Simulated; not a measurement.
# C2H7ISi: single points with varied inputs

Aim: run C2H7ISi under a spread of inputs, and see what each costs and gives.

Method: the settings change from run to run; program: unnamed code, Gaussian basis.

1 further run of the same task is left out (for a known fault of the program). Runs told in other sessions of the task aren't counted.

### 1 The relaxed structure

The geometry comes from an earlier relaxation with PBE0-D4 in a triple-zeta def2 set; it is a stationary point, not always the lowest conformer. I takes a core potential in def2 sets; no spin-orbit term is included.

11 atoms, charge 0, spin multiplicity 1.

Atoms are counted from 1 here; the program's logs count them from 0.

Bond lengths: C1–Si2 1.862 Å, C1–H5 1.092 Å, C1–H6 1.094 Å, C1–H7 1.091 Å, Si2–C3 1.862 Å, Si2–I4 2.461 Å, Si2–H8 1.486 Å, C3–H9 1.092 Å, C3–H10 1.094 Å, C3–H11 1.091 Å. Angles: Si2–C1–H5 110.7°, Si2–C1–H6 109.9°, Si2–C1–H7 110.9°, H5–C1–H6 108.5°, H5–C1–H7 108.3°, H6–C1–H7 108.4°, C1–Si2–C3 112.6°, C1–Si2–I4 108.5°, C1–Si2–H8 110.7°, C3–Si2–I4 108.5°, C3–Si2–H8 110.7°, I4–Si2–H8 105.7°, Si2–C3–H9 110.7°, Si2–C3–H10 109.9°, Si2–C3–H11 111.0°, H9–C3–H10 108.5°, H9–C3–H11 108.3°, H10–C3–H11 108.4°.

Geometry (Å):

```csv
atom,x (Å),y (Å),z (Å)
C1,-0.8628,1.3306,-0.0972
Si2,-0.4376,-0.4824,-0.1023
C3,1.3100,-0.8087,0.4522
I4,-0.7017,-1.3391,-2.3943
H5,-0.1863,1.8884,-0.7482
H6,-0.7753,1.7305,0.9175
H7,-1.8846,1.4927,-0.4447
H8,-1.4024,-1.2494,0.7271
H9,2.0232,-0.2862,-0.1888
H10,1.4459,-0.4577,1.4797
H11,1.5370,-1.8757,0.4196
```

### 2 wB97X-V/def2-TZVPP

This run has density fitting with def2-universal-jkfit.

Contents of in.yaml:

```yaml
crystal:
  periodic: [false, false, false]
  atoms:
    - {symbol: C, position_ang: [-0.862836, 1.330629, -0.097217]}
    - {symbol: Si, position_ang: [-0.437558, -0.482397, -0.102322]}
    - {symbol: C, position_ang: [1.309997, -0.808706, 0.452215]}
    - {symbol: I, position_ang: [-0.701689, -1.339141, -2.394305]}
    - {symbol: H, position_ang: [-0.186284, 1.888409, -0.748172]}
    - {symbol: H, position_ang: [-0.775342, 1.730535, 0.917529]}
    - {symbol: H, position_ang: [-1.884594, 1.492736, -0.444687]}
    - {symbol: H, position_ang: [-1.402408, -1.249356, 0.727130]}
    - {symbol: H, position_ang: [2.023152, -0.286152, -0.188822]}
    - {symbol: H, position_ang: [1.445920, -0.457700, 1.479651]}
    - {symbol: H, position_ang: [1.537041, -1.875654, 0.419602]}
basis:
  gaussian: {orbitals: def2-TZVPP, fitting: {mean_field: def2-universal-jkfit}}
hamiltonian: {xc: {name: wB97X-V}}
```

The run is started by

```
> dft run in.yaml --threads 4 --pin off --events-out ev --progress --plain --max-ram 10444MiB
```

Output:

```text
Functional definition: wB97X-V
  name "wB97X-V"
  cite "Mardirossian & Head-Gordon, Phys. Chem. Chem. Phys. 16, 9904 (2014) doi:10.1039/C3CP54374A"
  cite "Becke, J. Chem. Phys. 107, 8554 (1997) doi:10.1063/1.475007"
  cite "Vydrov & Van Voorhis, J. Chem. Phys. 133, 244103 (2010) doi:10.1063/1.3521275"
  parameter omega = 0.3/bohr
  parameter cx = 0.167
  parameter cx1 = 0.603
  parameter cx2 = 1.194
  parameter css0 = 0.556
  parameter css1 = -0.257
  parameter cos0 = 1.219
  parameter cos1 = -1.850
  parameter b = 6.0
  parameter c = 0.01
  exchange = spin_sum(e_x_unif_sr(omega)*poly(b97_u_x, 1 - cx, cx1, cx2)) + cx*exact_x_sr(omega) + exact_x_lr(omega)
  correlation = spin_sum(e_c_pw_same_spin*poly(b97_u_same, css0, css1))
      + integral(e_c_pw_opposite_spin*poly(b97_u_opposite, cos0, cos1)) + vv10(b, c)
622 factors; integrals over basis functions are off by at most 1.0e0 eV
622 factors; integrals over basis functions are off by at most 1.1e-6 eV
mean field evaluation 1: about -18163.3536 eV, gradient 4.5e1 eV
mean field evaluation 2: about -18165.6239 eV, gradient 3.1e1 eV
mean field evaluation 4: about -18167.8175 eV, gradient 9.0e-1 eV
mean field evaluation 8: about -18167.8266 eV, gradient 2.6e-2 eV
mean field -18167.82655454 eV, -667.6553112843 hartree, gradient 4.5e-5 eV, S^2 0.000000; 0 other end points of the search recorded, 0 dependent functions left out
reference -18167.82655244 eV, -667.6553112072 hartree; 29, 29 occupied and 223, 223 virtual orbitals, 622 factors
Total energy: -18167.82655244 eV, -667.6553112072 hartree
```

It took 7 s on 4 threads of Arm Neoverse V2, shared host; peak memory 0.77 GiB.

### 3 wB97X-V/x2c-TZVPPall

Set apart from the defaults: multiplicity 3, atoms shaken by 0.15 Å, a point charge of 1.00 e beside it.

Contents of in.yaml:

```yaml
crystal:
  periodic: [false, false, false]
  atoms:
    - {symbol: C, position_ang: [-0.523176, 1.543121, -0.315696]}
    - {symbol: Si, position_ang: [-0.437430, -0.701292, 0.100982]}
    - {symbol: C, position_ang: [1.435782, -1.344506, 0.376209]}
    - {symbol: I, position_ang: [-0.613009, -1.239898, -2.504923]}
    - {symbol: H, position_ang: [0.006329, 1.817430, -0.650088]}
    - {symbol: H, position_ang: [-0.657632, 1.792557, 1.028141]}
    - {symbol: H, position_ang: [-1.847315, 1.254293, -0.532852]}
    - {symbol: H, position_ang: [-1.129825, -1.284526, 0.770903]}
    - {symbol: H, position_ang: [2.093931, -0.405611, -0.158065]}
    - {symbol: H, position_ang: [1.348680, -0.380099, 1.461326]}
    - {symbol: H, position_ang: [1.421505, -1.728136, 0.405447]}
basis:
  gaussian: {orbitals: x2c-TZVPPall, point_charges: [{charge: 1.00, position_ang: [5.447, -0.894, -0.405]}]}
magnetization: {spin_polarized: true, initial_magnetization: 2}
hamiltonian: {xc: {name: wB97X-V}}
```

The command is unchanged.

Output, cut to the lines that bear on the results:

```text
Functional definition: wB97X-V
  name "wB97X-V"
  cite "Mardirossian & Head-Gordon, Phys. Chem. Chem. Phys. 16, 9904 (2014) doi:10.1039/C3CP54374A"
  cite "Becke, J. Chem. Phys. 107, 8554 (1997) doi:10.1063/1.475007"
  cite "Vydrov & Van Voorhis, J. Chem. Phys. 133, 244103 (2010) doi:10.1063/1.3521275"
[...]
      + integral(e_c_pw_opposite_spin*poly(b97_u_opposite, cos0, cos1)) + vv10(b, c)
1631 factors; their error is unknown
346 factors; integrals over basis functions are off by at most 1.3e-5 eV
[...]
mean field -203634.08424543 eV, -7483.4145678797 hartree, gradient 4.0e-6 eV, S^2 2.008118; 6 other end points of the search recorded, 0 dependent functions left out
reference -203634.08424376 eV, -7483.4145678183 hartree; 44, 42 occupied and 218, 220 virtual orbitals, 1631 factors
Total energy: -203634.08424376 eV, -7483.4145678183 hartree
Relativity: scalar
```

It took 90 s on 4 threads of Arm Neoverse V2, shared host; peak memory 2.2 GiB.

⟨S²⟩ 2.008.

### 4 rPW86-PBE/STO-3G

Options: atoms shaken by 0.15 Å, high accuracy.

Contents of in.yaml:

```yaml
crystal:
  periodic: [false, false, false]
  atoms:
    - {symbol: C, position_ang: [-0.916832, 1.402197, -0.248412]}
    - {symbol: Si, position_ang: [-0.340918, -0.674017, -0.188726]}
    - {symbol: C, position_ang: [1.516240, -0.740319, 0.786110]}
    - {symbol: I, position_ang: [-0.674881, -1.505364, -2.633544]}
    - {symbol: H, position_ang: [-0.307311, 2.060392, -0.773875]}
    - {symbol: H, position_ang: [-0.587557, 1.642645, 1.272169]}
    - {symbol: H, position_ang: [-2.134708, 1.545452, -0.384392]}
    - {symbol: H, position_ang: [-1.290755, -1.252123, 0.629741]}
    - {symbol: H, position_ang: [2.024042, -0.088623, -0.486249]}
    - {symbol: H, position_ang: [1.503829, -0.261177, 1.361807]}
    - {symbol: H, position_ang: [1.731689, -1.720227, 0.342314]}
basis:
  gaussian: {orbitals: STO-3G}
hamiltonian: {xc: {name: rPW86-PBE}}
accuracy: high
```

The command is unchanged.

Output:

```text
Functional definition: rPW86-PBE
  name "rPW86-PBE"
  cite "Murray, Lee & Langreth, J. Chem. Theory Comput. 5, 2754 (2009) doi:10.1021/ct900365q"
  cite "Perdew, Burke & Ernzerhof, Phys. Rev. Lett. 77, 3865 (1996) doi:10.1103/PhysRevLett.77.3865"
  parent pbe
  exchange = rpw86_x
  correlation = pbe_c
896 factors; integrals over basis functions are off by at most 6.2e-9 eV
mean field evaluation 1: about -196456.3790 eV, gradient 2.7e1 eV
mean field evaluation 2: about -196450.0119 eV, gradient 4.8e1 eV
mean field evaluation 4: about -196459.2439 eV, gradient 2.9e0 eV
mean field evaluation 8: about -196459.1035 eV, gradient 2.3e-1 eV
mean field evaluation 16: about -196459.1037 eV, gradient 5.6e-6 eV
mean field -196459.10367651 eV, -7219.7388953483 hartree, gradient 4.6e-8 eV, S^2 0.000000; 0 other end points of the search recorded, 0 dependent functions left out
reference -196459.10368752 eV, -7219.7388957532 hartree; 43, 43 occupied and 10, 10 virtual orbitals, 896 factors
Total energy: -196459.10368752 eV, -7219.7388957532 hartree
```

Wall time 4.3 s (4 threads of Arm Neoverse V2, shared host); peak memory 0.34 GiB.

### 5 BLYP/def2-TZVP

Set apart from the defaults: multiplicity 3, a grid of angular degree 11, D3(BJ) with three-body dispersion.

Contents of in.yaml:

```yaml
crystal:
  periodic: [false, false, false]
  atoms:
    - {symbol: C, position_ang: [-0.862836, 1.330629, -0.097217]}
    - {symbol: Si, position_ang: [-0.437558, -0.482397, -0.102322]}
    - {symbol: C, position_ang: [1.309997, -0.808706, 0.452215]}
    - {symbol: I, position_ang: [-0.701689, -1.339141, -2.394305]}
    - {symbol: H, position_ang: [-0.186284, 1.888409, -0.748172]}
    - {symbol: H, position_ang: [-0.775342, 1.730535, 0.917529]}
    - {symbol: H, position_ang: [-1.884594, 1.492736, -0.444687]}
    - {symbol: H, position_ang: [-1.402408, -1.249356, 0.727130]}
    - {symbol: H, position_ang: [2.023152, -0.286152, -0.188822]}
    - {symbol: H, position_ang: [1.445920, -0.457700, 1.479651]}
    - {symbol: H, position_ang: [1.537041, -1.875654, 0.419602]}
basis:
  gaussian: {orbitals: def2-TZVP, final_grid: {core_spheres: 5, valence_spheres: 4, degree: 11}}
magnetization: {spin_polarized: true, initial_magnetization: 2}
hamiltonian: {xc: {name: BLYP}, dispersion: d3bjatm}
output: {forces: true}
```

Same command.

Output, cut to the lines that bear on the results:

```text
Functional definition: BLYP
  name "BLYP"
  cite "Becke, Phys. Rev. A 38, 3098 (1988) doi:10.1103/PhysRevA.38.3098"
  cite "Lee, Yang & Parr, Phys. Rev. B 37, 785 (1988) doi:10.1103/PhysRevB.37.785"
[...]
1287 factors; their error is unknown
[...]
mean field -18161.28178892 eV, -667.4147955840 hartree, gradient 7.8e-7 eV, S^2 2.002126; 6 other end points of the search recorded, 0 dependent functions left out
[...]
reference -18161.28206189 eV, -667.4148056154 hartree; 30, 28 occupied and 161, 163 virtual orbitals, 1287 factors
Total energy: -18161.87968224 eV, -667.4367677581 hartree
Atom 0 at    -0.862836     1.330629    -0.097217 Å, force    -0.244177     0.342517     0.544509 eV/Å
Atom 1 at    -0.437558    -0.482397    -0.102322 Å, force     0.432268     1.171152     2.850333 eV/Å
Atom 2 at     1.309997    -0.808706     0.452215 Å, force     0.191721    -0.087083     0.656498 eV/Å
Atom 3 at    -0.701689    -1.339141    -2.394305 Å, force    -0.449849    -1.558447    -4.290060 eV/Å
Atom 4 at    -0.186284     1.888409    -0.748172 Å, force     0.120559     0.066814    -0.214053 eV/Å
Atom 5 at    -0.775342     1.730535     0.917529 Å, force    -0.043792     0.313869     0.053436 eV/Å
Atom 6 at    -1.884594     1.492736    -0.444687 Å, force    -0.145565     0.035815    -0.045818 eV/Å
Atom 7 at    -1.402408    -1.249356     0.727130 Å, force    -0.315494    -0.186632     0.520977 eV/Å
Atom 8 at     2.023152    -0.286152    -0.188822 Å, force     0.120053     0.067487    -0.215038 eV/Å
Atom 9 at     1.445920    -0.457700     1.479651 Å, force     0.290612    -0.014634     0.137193 eV/Å
Atom 10 at     1.537041    -1.875654     0.419602 Å, force     0.043665    -0.150859     0.002024 eV/Å
Dipole moment:     0.107309     0.148556     0.154316 e Å
```

Run time: 14 s. Hardware: 4 threads of Arm Neoverse V2, shared host; peak memory 0.53 GiB.

Largest force 4.586 eV/Å, dipole 1.15 D, ⟨S²⟩ 2.002.

### 6 SVWN5/def2-mTZVPP

Options: atoms shaken by 0.15 Å, high accuracy.

Contents of in.yaml:

```yaml
crystal:
  periodic: [false, false, false]
  atoms:
    - {symbol: C, position_ang: [-0.698157, 1.447958, 0.037616]}
    - {symbol: Si, position_ang: [-0.240526, -0.521302, -0.089279]}
    - {symbol: C, position_ang: [1.194926, -0.788922, 0.315467]}
    - {symbol: I, position_ang: [-0.716567, -1.293793, -2.413236]}
    - {symbol: H, position_ang: [-0.101572, 1.948616, -0.810913]}
    - {symbol: H, position_ang: [-0.644179, 1.899944, 1.010323]}
    - {symbol: H, position_ang: [-1.905051, 1.575750, -0.321731]}
    - {symbol: H, position_ang: [-1.529599, -1.312824, 0.918185]}
    - {symbol: H, position_ang: [2.148039, -0.170124, -0.266603]}
    - {symbol: H, position_ang: [1.298758, -0.600478, 1.402163]}
    - {symbol: H, position_ang: [1.414147, -1.815857, 0.563806]}
basis:
  gaussian: {orbitals: def2-mTZVPP}
hamiltonian: {xc: {name: SVWN5}}
accuracy: high
output: {forces: true}
```

The command is unchanged.

Output, cut to the lines that bear on the results:

```text
Functional definition: SVWN5
  name "SVWN5"
  cite "Dirac, Proc. Camb. Phil. Soc. 26, 376 (1930) doi:10.1017/S0305004100016108"
  cite "Slater, Phys. Rev. 81, 385 (1951) doi:10.1103/PhysRev.81.385"
  cite "Vosko, Wilk & Nusair, Can. J. Phys. 58, 1200 (1980) doi:10.1139/p80-159"
[...]
2893 factors; integrals over basis functions are off by at most 2.6e-8 eV
[...]
mean field -18099.52957347 eV, -665.1454435234 hartree, gradient 8.0e-8 eV, S^2 0.000000; 0 other end points of the search recorded, 0 dependent functions left out
[...]
reference -18099.52957719 eV, -665.1454436601 hartree; 29, 29 occupied and 107, 107 virtual orbitals, 2893 factors
Total energy: -18099.52957719 eV, -665.1454436601 hartree
Atom 0 at    -0.698157     1.447958     0.037616 Å, force    -2.471522    -1.627275    -3.533841 eV/Å
Atom 1 at    -0.240526    -0.521302    -0.089279 Å, force   -15.704274     3.773949    -2.232498 eV/Å
Atom 2 at     1.194926    -0.788922     0.315467 Å, force    15.072589    -0.956821     3.455855 eV/Å
Atom 3 at    -0.716567    -1.293793    -2.413236 Å, force     0.062453     0.178979     0.284555 eV/Å
Atom 4 at    -0.101572     1.948616    -0.810913 Å, force    -0.600549    -0.268106     1.309026 eV/Å
Atom 5 at    -0.644179     1.899944     1.010323 Å, force     0.446230     0.318844     0.747461 eV/Å
Atom 6 at    -1.905051     1.575750    -0.321731 Å, force     3.089994    -0.421037     0.880190 eV/Å
Atom 7 at    -1.529599    -1.312824     0.918185 Å, force     2.118809     0.976657    -1.445350 eV/Å
Atom 8 at     2.148039    -0.170124    -0.266603 Å, force    -2.569025    -1.932137     1.558763 eV/Å
Atom 9 at     1.298758    -0.600478     1.402163 Å, force    -0.078121     1.219741     0.124202 eV/Å
Atom 10 at     1.414147    -1.815857     0.563806 Å, force     0.633415    -1.262794    -1.148363 eV/Å
Dipole moment:     0.480789     0.127450     0.475608 e Å
```

It took 4.4 s on 4 threads of Arm Neoverse V2, shared host; peak memory 0.46 GiB.

Largest force 16.305 eV/Å, dipole 3.31 D.

(Continued in part 2 of 2.)
